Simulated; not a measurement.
# Au2S: from a guess to a relaxed structure, part 4 of 4

Aim: relax a trial structure of Au2S and see where it ends.

DFT PBE, scalar-relativistic, plane waves, PAW. Earlier steps stand in the parts before.

## (8) Outcome

The summary covers parts 1 to 4. Changes of volume or cell count from the first structure of part 1.

```
                              quantity                                                                        value
symmetry at the end (tolerance 0.05 Å)                                                    space group R3m (No. 160)
                     conventional cell  a = 3.732 Å, b = 3.732 Å, c = 14.547 Å, α = 90.00°, β = 90.00°, γ = 120.00°
                                volume                                                                19.50 Å³/atom
              energy over the elements                                                                +0.31 eV/atom
                       gap on the mesh                                                                 none (metal)
```

What this shows: The space group R3m (No. 160) is kept, and the volume per atom grows by 4.9 % from the first guess. The formation energy is positive, so the separate elements lie lower. No finished test with a distortion of lower symmetry is shown, so the end may be a saddle point. The runs treat Au without spin-orbit coupling. Other magnetic orders were not searched.

Timing: 6 of the runs behind this (inputs of 3 atoms) took 2 to 78 s of wall time each (median 22 s), on one thread of Intel Xeon Platinum 8581C (Emerald Rapids). For example: PBE single point (3 runs), 2 to 7.8 s each; PBE cell relaxation (2 runs), 36 to 78 s each. The times give a sense of scale, and aren't a controlled comparison. The hosts were shared with other jobs. The program was a development build.
